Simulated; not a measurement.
# CH4AlCl + SiCl4: a complex and its separated parts, part 2 of 3

Gaussian basis. Earlier steps stand in the parts before.

## (10) B3LYP-D4/def2-TZVPP

The inputs:

parta/in.yaml

```yaml
crystal:
  periodic: [false, false, false]
  atoms:
    - {symbol: Al, position_ang: [-1.179979, 0.717271, -0.244681]}
    - {symbol: C, position_ang: [-1.986945, -0.572915, -1.444950]}
    - {symbol: Cl, position_ang: [-2.104627, 1.059192, 1.615782]}
    - {symbol: H, position_ang: [0.120513, 1.563477, -0.537915]}
    - {symbol: H, position_ang: [-2.917372, -0.171816, -1.861242]}
    - {symbol: H, position_ang: [-2.250485, -1.494040, -0.917666]}
    - {symbol: H, position_ang: [-1.330438, -0.826101, -2.280967]}
basis:
  gaussian: {orbitals: def2-TZVPP}
hamiltonian: {xc: {name: B3LYP}, dispersion: d4}
```

partb/in.yaml

```yaml
crystal:
  periodic: [false, false, false]
  atoms:
    - {symbol: Cl, position_ang: [0.694843, -1.136815, 0.641505]}
    - {symbol: Si, position_ang: [2.329860, -0.055034, 1.134334]}
    - {symbol: Cl, position_ang: [1.783335, 1.492294, 2.314807]}
    - {symbol: Cl, position_ang: [3.641013, -1.230049, 2.127612]}
    - {symbol: Cl, position_ang: [3.200183, 0.654435, -0.546622]}
basis:
  gaussian: {orbitals: def2-TZVPP}
hamiltonian: {xc: {name: B3LYP}, dispersion: d4}
```

The same command starts each run, in its folder.

The run is started by

```sh
> dft run in.yaml --threads 4 --pin off --events-out ev --progress --plain --max-ram 66560MiB --backend cpu
```

Log of parta, cut to the lines that bear on the results:

```text
Functional definition: B3LYP
  name "B3LYP"
  cite "Stephens, Devlin, Chabalowski & Frisch, J. Phys. Chem. 98, 11623 (1994) doi:10.1021/j100096a001"
  cite "Becke, Phys. Rev. A 38, 3098 (1988) doi:10.1103/PhysRevA.38.3098"
  cite "Lee, Yang & Parr, Phys. Rev. B 37, 785 (1988) doi:10.1103/PhysRevB.37.785"
  cite "Vosko, Wilk & Nusair, Can. J. Phys. 58, 1200 (1980) doi:10.1139/p80-159"
[...]
1022 factors; their error is unknown
[...]
mean field -20226.06432356 eV, -743.2941541720 hartree, gradient 8.3e-5 eV, S^2 0.000000; 0 other end points of the search recorded, 0 dependent functions left out
reference -20226.06458895 eV, -743.2941639248 hartree; 20, 20 occupied and 151, 151 virtual orbitals, 1022 factors
Total energy: -20226.24603371 eV, -743.3008318967 hartree
```

Output in partb, cut to the lines that bear on the results:

```text
[... 6 set-up lines as earlier in the session ...]
[...]
1543 factors; their error is unknown
[...]
mean field -57977.69706629 eV, -2130.6410684916 hartree, gradient 6.7e-5 eV, S^2 0.000000; 0 other end points of the search recorded, 0 dependent functions left out
reference -57977.69734693 eV, -2130.6410788050 hartree; 41, 41 occupied and 169, 169 virtual orbitals, 1543 factors
Total energy: -57978.14662657 eV, -2130.6575895273 hartree
```

Wall times: 1.2 s (parta), 2.3 s (partb) on 4 threads of AMD EPYC 7R13, shared host; peak memory 0.93 GiB.

## (11) r2SCAN0-D4/def2-TZVPP

Each input of step 10 (parta, partb) changes in the same lines:

```diff
-hamiltonian: {xc: {name: B3LYP}, dispersion: d4}
+hamiltonian: {xc: {name: r2SCAN0}, dispersion: d4}
```

The same command starts each run, in its folder.

The run is started by

```sh
> dft run in.yaml --threads 4 --pin off --events-out ev --progress --plain --max-ram 66560MiB --backend cpu
```

parta printed, cut to the lines that bear on the results:

```text
Functional definition: r2SCAN0
  name "r2SCAN0"
  cite "Bursch, Neugebauer, Ehlert & Grimme, J. Chem. Phys. 156, 134105 (2022) doi:10.1063/5.0086040"
[... 3 set-up lines as earlier in the session ...]
[...]
1041 factors; their error is unknown
[...]
mean field -20222.30615134 eV, -743.1560438903 hartree, gradient 3.4e-5 eV, S^2 0.000000; 0 other end points of the search recorded, 0 dependent functions left out
reference -20222.30616087 eV, -743.1560442407 hartree; 20, 20 occupied and 151, 151 virtual orbitals, 1041 factors
Total energy: -20222.33791212 eV, -743.1572110775 hartree
```

Output in partb, cut to the lines that bear on the results:

```text
[... 6 set-up lines as earlier in the session ...]
[...]
1591 factors; their error is unknown
[...]
mean field -57971.55535398 eV, -2130.4153647272 hartree, gradient 4.1e-5 eV, S^2 0.000000; 0 other end points of the search recorded, 0 dependent functions left out
reference -57971.55536109 eV, -2130.4153649886 hartree; 41, 41 occupied and 169, 169 virtual orbitals, 1591 factors
Total energy: -57971.62861697 eV, -2130.4180570925 hartree
```

They took 1.8 s (parta), 3.6 s (partb) on 4 threads of AMD EPYC 7R13, shared host; peak memory 0.93 GiB.

## (12) BHLYP-D4/def2-TZVPP

Each input of step 11 (parta, partb) changes in the same lines:

```diff
-hamiltonian: {xc: {name: r2SCAN0}, dispersion: d4}
+hamiltonian: {xc: {name: BHLYP}, dispersion: d4}
```

Each run has its own folder and the same command.

The run is started by

```sh
> dft run in.yaml --threads 4 --pin off --events-out ev --progress --plain --max-ram 66560MiB --backend cpu
```

parta printed, cut to the lines that bear on the results:

```text
Functional definition: BHLYP
  name "BHLYP"
  cite "Becke, J. Chem. Phys. 98, 1372 (1993) doi:10.1063/1.464304"
[... 2 set-up lines as earlier in the session ...]
[...]
1106 factors; their error is unknown
[...]
mean field -20224.24726410 eV, -743.2273784686 hartree, gradient 7.9e-5 eV, S^2 0.000000; 0 other end points of the search recorded, 0 dependent functions left out
reference -20224.24744270 eV, -743.2273850319 hartree; 20, 20 occupied and 151, 151 virtual orbitals, 1106 factors
Total energy: -20224.39717701 eV, -743.2328876665 hartree
```

partb printed, cut to the lines that bear on the results:

```text
[... 5 set-up lines as earlier in the session ...]
[...]
1686 factors; their error is unknown
[...]
mean field -57975.83616358 eV, -2130.5726815784 hartree, gradient 4.4e-5 eV, S^2 0.000000; 0 other end points of the search recorded, 0 dependent functions left out
reference -57975.83635422 eV, -2130.5726885844 hartree; 41, 41 occupied and 169, 169 virtual orbitals, 1686 factors
Total energy: -57976.23205422 eV, -2130.5872302909 hartree
```

Wall times: 1 s (parta), 2.2 s (partb) on 4 threads of AMD EPYC 7R13, shared host; peak memory 0.93 GiB.

## (13) CAM-B3LYP-D4/def2-TZVPP

Each input of step 12 (parta, partb) changes in the same lines:

```diff
-hamiltonian: {xc: {name: BHLYP}, dispersion: d4}
+hamiltonian: {xc: {name: CAM-B3LYP}, dispersion: d4}
```

One command serves all of them, each in its own folder.

The run is started by

```sh
> dft run in.yaml --threads 4 --pin off --events-out ev --progress --plain --max-ram 66560MiB --backend cpu
```

parta printed, cut to the lines that bear on the results:

```text
Functional definition: CAM-B3LYP
  name "CAM-B3LYP"
  cite "Yanai, Tew & Handy, Chem. Phys. Lett. 393, 51 (2004) doi:10.1016/j.cplett.2004.06.011"
  cite "Iikura, Tsuneda, Yanai & Hirao, J. Chem. Phys. 115, 3540 (2001) doi:10.1063/1.1383587"
[... 2 set-up lines as earlier in the session ...]
[...]
  # Exact exchange under (alpha + beta erf(omega r))/r, Becke's under what is left of 1/r.
[...]
1017 factors; their error is unknown
240 factors; integrals over basis functions are off by at most 1.3e-5 eV
[...]
mean field -20224.72663530 eV, -743.2449950352 hartree, gradient 6.4e-5 eV, S^2 0.000000; 0 other end points of the search recorded, 0 dependent functions left out
reference -20224.72676506 eV, -743.2449998038 hartree; 20, 20 occupied and 151, 151 virtual orbitals, 1017 factors
Total energy: -20224.82415687 eV, -743.2485788868 hartree
```

Output in partb, cut to the lines that bear on the results:

```text
[... 6 set-up lines as earlier in the session ...]
[...]
1543 factors; their error is unknown
242 factors; integrals over basis functions are off by at most 1.1e-5 eV
[...]
mean field -57977.45235090 eV, -2130.6320753671 hartree, gradient 5.9e-5 eV, S^2 0.000000; 0 other end points of the search recorded, 0 dependent functions left out
reference -57977.45248775 eV, -2130.6320803960 hartree; 41, 41 occupied and 169, 169 virtual orbitals, 1543 factors
Total energy: -57977.69482215 eV, -2130.6409860211 hartree
```

Times: 1.3 s (parta), 2.5 s (partb) on 4 threads of AMD EPYC 7R13, shared host; peak memory 0.93 GiB.

## (14) wB97X-V/def2-TZVPP

The same edit goes into each in.yaml of step 13 (parta, partb):

```diff
-hamiltonian: {xc: {name: CAM-B3LYP}, dispersion: d4}
+hamiltonian: {xc: {name: wB97X-V}}
```

One command serves all of them, each in its own folder.

The run is started by

```sh
> dft run in.yaml --threads 4 --pin off --events-out ev --progress --plain --max-ram 66560MiB --backend cpu
```

Output in parta, cut to the lines that bear on the results:

```text
Functional definition: wB97X-V
  name "wB97X-V"
  cite "Mardirossian & Head-Gordon, Phys. Chem. Chem. Phys. 16, 9904 (2014) doi:10.1039/C3CP54374A"
[... 2 set-up lines as earlier in the session ...]
[...]
      + integral(e_c_pw_opposite_spin*poly(b97_u_opposite, cos0, cos1)) + vv10(b, c)
1014 factors; their error is unknown
227 factors; integrals over basis functions are off by at most 2.7e-5 eV
[...]
mean field -20221.59484812 eV, -743.1299039790 hartree, gradient 2.3e-5 eV, S^2 0.000000; 0 other end points of the search recorded, 0 dependent functions left out
reference -20221.59484617 eV, -743.1299039074 hartree; 20, 20 occupied and 151, 151 virtual orbitals, 1014 factors
Total energy: -20221.59484617 eV, -743.1299039074 hartree
```

partb printed, cut to the lines that bear on the results:

```text
[... 5 set-up lines as earlier in the session ...]
[...]
      + integral(e_c_pw_opposite_spin*poly(b97_u_opposite, cos0, cos1)) + vv10(b, c)
1531 factors; their error is unknown
214 factors; integrals over basis functions are off by at most 3.8e-5 eV
[...]
mean field -57967.19396008 eV, -2130.2550864577 hartree, gradient 1.3e-5 eV, S^2 0.000000; 0 other end points of the search recorded, 0 dependent functions left out
reference -57967.19395846 eV, -2130.2550863980 hartree; 41, 41 occupied and 169, 169 virtual orbitals, 1531 factors
Total energy: -57967.19395846 eV, -2130.2550863980 hartree
```

They took 2.5 s (parta), 4.6 s (partb) on 4 threads of AMD EPYC 7R13, shared host; peak memory 0.93 GiB.

## (15) wB97M-V/def2-TZVPP

The same edit goes into each in.yaml of step 14 (parta, partb):

```diff
-hamiltonian: {xc: {name: wB97X-V}}
+hamiltonian: {xc: {name: wB97M-V}}
```

The same command starts each run, in its folder.

The run is started by

```sh
> dft run in.yaml --threads 4 --pin off --events-out ev --progress --plain --max-ram 66560MiB --backend cpu
```

Output in parta, cut to the lines that bear on the results:

```text
Functional definition: wB97M-V
  name "wB97M-V"
  cite "Mardirossian & Head-Gordon, J. Chem. Phys. 144, 214110 (2016) doi:10.1063/1.4952647"
[... 2 set-up lines as earlier in the session ...]
  # Of w^i u^j: cxij and so on, Table III.
[...]
  gx(w, u) = 1 - cx + cx01*u + cx10*w
[...]
      + integral(e_c_pw_mod_opposite_spin*gos(b97_w_opposite, b97_u_opposite)) + vv10(b, c)
998 factors; their error is unknown
227 factors; integrals over basis functions are off by at most 2.7e-5 eV
[...]
mean field -20222.99445612 eV, -743.1813386245 hartree, gradient 2.1e-5 eV, S^2 0.000000; 0 other end points of the search recorded, 0 dependent functions left out
reference -20222.99450349 eV, -743.1813403653 hartree; 20, 20 occupied and 151, 151 virtual orbitals, 998 factors
Total energy: -20222.99450349 eV, -743.1813403653 hartree
```

Output in partb, cut to the lines that bear on the results:

```text
[... 5 set-up lines as earlier in the session ...]
  # Of w^i u^j: cxij and so on, Table III.
[...]
  gx(w, u) = 1 - cx + cx01*u + cx10*w
[...]
      + integral(e_c_pw_mod_opposite_spin*gos(b97_w_opposite, b97_u_opposite)) + vv10(b, c)
1531 factors; their error is unknown
214 factors; integrals over basis functions are off by at most 3.8e-5 eV
[...]
mean field -57973.21830822 eV, -2130.4764771684 hartree, gradient 1.1e-5 eV, S^2 0.000000; 0 other end points of the search recorded, 0 dependent functions left out
reference -57973.21834736 eV, -2130.4764786069 hartree; 41, 41 occupied and 169, 169 virtual orbitals, 1531 factors
Total energy: -57973.21834736 eV, -2130.4764786069 hartree
```

Wall times: 2.5 s (parta), 5.5 s (partb) on 4 threads of AMD EPYC 7R13, shared host; peak memory 0.93 GiB.

## (16) B2PLYP/def2-TZVPP

Each input of step 15 (parta, partb) changes in the same lines:

```diff
-hamiltonian: {xc: {name: wB97M-V}}
+hamiltonian: {xc: {name: B2PLYP}}
```

The same command starts each run, in its folder.

The run is started by

```sh
> dft run in.yaml --threads 4 --pin off --events-out ev --progress --plain --max-ram 66560MiB --backend cpu
```

Output in parta, cut to the lines that bear on the results:

```text
Functional definition: B2PLYP
  name "B2PLYP"
  cite "Grimme, J. Chem. Phys. 124, 034108 (2006) doi:10.1063/1.2148954"
[... 2 set-up lines as earlier in the session ...]
[...]
985 factors; integrals over basis functions are off by at most 1.5e-3 eV
[...]
mean field -20213.07212277 eV, -742.8166995995 hartree, gradient 3.8e-6 eV, S^2 0.000000; 0 other end points of the search recorded, 0 dependent functions left out
11 core orbitals not correlated: weight in the atoms' cores, before any rotation towards them, 1.000 or more for the frozen orbitals, at most 0.000 for the correlated occupied ones
reference -20213.07229018 eV, -742.8167057516 hartree; 9, 9 occupied and 151, 151 virtual orbitals, 985 factors
second order -14.78526833 eV of doubles, -0.00000000 eV of singles
Total energy: -20217.06431263 eV, -742.9634098707 hartree
```

Log of partb, cut to the lines that bear on the results:

```text
[... 5 set-up lines as earlier in the session ...]
[...]
1261 factors; integrals over basis functions are off by at most 6.7e-4 eV
[...]
mean field -57950.78758840 eV, -2129.6521634190 hartree, gradient 3.9e-6 eV, S^2 0.000000; 0 other end points of the search recorded, 0 dependent functions left out
25 core orbitals not correlated: weight in the atoms' cores, before any rotation towards them, 1.000 or more for the frozen orbitals, at most 0.000 for the correlated occupied ones
reference -57950.78776683 eV, -2129.6521699762 hartree; 16, 16 occupied and 169, 169 virtual orbitals, 1261 factors
second order -28.66649080 eV of doubles, -0.00000000 eV of singles
Total energy: -57958.52771934 eV, -2129.9366079848 hartree
```

Times: 1.8 s (parta), 3.7 s (partb) on 4 threads of AMD EPYC 7R13, shared host; peak memory 0.93 GiB.

## (17) PBE-QIDH/def2-TZVPP

The same edit goes into each in.yaml of step 16 (parta, partb):

```diff
-hamiltonian: {xc: {name: B2PLYP}}
+hamiltonian: {xc: {name: PBE-QIDH}}
```

The same command starts each run, in its folder.

The run is started by

```sh
> dft run in.yaml --threads 4 --pin off --events-out ev --progress --plain --max-ram 66560MiB --backend cpu
```

parta printed, cut to the lines that bear on the results:

```text
Functional definition: PBE-QIDH
  name "PBE-QIDH"
  cite "Brémond, Sancho-García, Pérez-Jiménez & Adamo, J. Chem. Phys. 141, 031101 (2014) doi:10.1063/1.4890314"
[... 1 set-up line as earlier in the session ...]
[...]
985 factors; integrals over basis functions are off by at most 1.5e-3 eV
[...]
mean field -20206.84132452 eV, -742.5877219871 hartree, gradient 3.2e-6 eV, S^2 0.000000; 0 other end points of the search recorded, 0 dependent functions left out
11 core orbitals not correlated: weight in the atoms' cores, before any rotation towards them, 1.000 or more for the frozen orbitals, at most 0.000 for the correlated occupied ones
reference -20206.84133690 eV, -742.5877224420 hartree; 9, 9 occupied and 151, 151 virtual orbitals, 985 factors
second order -13.72265877 eV of doubles, -0.00000000 eV of singles
Total energy: -20211.41555649 eV, -742.7558219114 hartree
```

partb printed, cut to the lines that bear on the results:

```text
[... 4 set-up lines as earlier in the session ...]
[...]
1261 factors; integrals over basis functions are off by at most 6.7e-4 eV
[...]
mean field -57936.05516428 eV, -2129.1107568185 hartree, gradient 1.2e-6 eV, S^2 0.000000; 0 other end points of the search recorded, 0 dependent functions left out
25 core orbitals not correlated: weight in the atoms' cores, before any rotation towards them, 1.000 or more for the frozen orbitals, at most 0.000 for the correlated occupied ones
reference -57936.05517560 eV, -2129.1107572347 hartree; 16, 16 occupied and 169, 169 virtual orbitals, 1261 factors
second order -26.60687167 eV of doubles, -0.00000000 eV of singles
Total energy: -57944.92413283 eV, -2129.4366854011 hartree
```

They took 1.7 s (parta), 3.6 s (partb) on 4 threads of AMD EPYC 7R13, shared host; peak memory 0.93 GiB.

## (18) RPA on PBE/def2-TZVPP

Each input of step 17 (parta, partb) changes in the same lines:

```diff
-hamiltonian: {xc: {name: PBE-QIDH}}
+hamiltonian: {xc: pbe}
+correlation: {method: rpa}
```

Each run has its own folder and the same command.

The run is started by

```sh
> dft run in.yaml --threads 4 --pin off --events-out ev --progress --plain --max-ram 66560MiB --backend cpu
```

parta printed, cut to the lines that bear on the results:

```text
[... 4 set-up lines as earlier in the session ...]
[...]
985 factors; integrals over basis functions are off by at most 1.5e-3 eV
[...]
mean field -20214.23502946 eV, -742.8594356319 hartree, gradient 2.0e-6 eV, S^2 0.000000; 0 other end points of the search recorded, 0 dependent functions left out
11 core orbitals not correlated: weight in the atoms' cores, before any rotation towards them, 1.000 or more for the frozen orbitals, at most 0.000 for the correlated occupied ones
reference -20182.52397865 eV, -741.6940760094 hartree; 9, 9 occupied and 151, 151 virtual orbitals, 985 factors
Total energy: -20203.74203118 eV, -742.4738250575 hartree
```

partb printed, cut to the lines that bear on the results:

```text
[... 4 set-up lines as earlier in the session ...]
[...]
1261 factors; integrals over basis functions are off by at most 6.7e-4 eV
[...]
mean field -57951.37287472 eV, -2129.6736722945 hartree, gradient 5.2e-6 eV, S^2 0.000000; 0 other end points of the search recorded, 0 dependent functions left out
25 core orbitals not correlated: weight in the atoms' cores, before any rotation towards them, 1.000 or more for the frozen orbitals, at most 0.000 for the correlated occupied ones
reference -57882.64916637 eV, -2127.1481225954 hartree; 16, 16 occupied and 169, 169 virtual orbitals, 1261 factors
Total energy: -57920.83565244 eV, -2128.5514500746 hartree
```

They took 1.5 s (parta), 2.7 s (partb) on 4 threads of AMD EPYC 7R13, shared host; peak memory 0.93 GiB.

(Continued in part 3 of 3.)
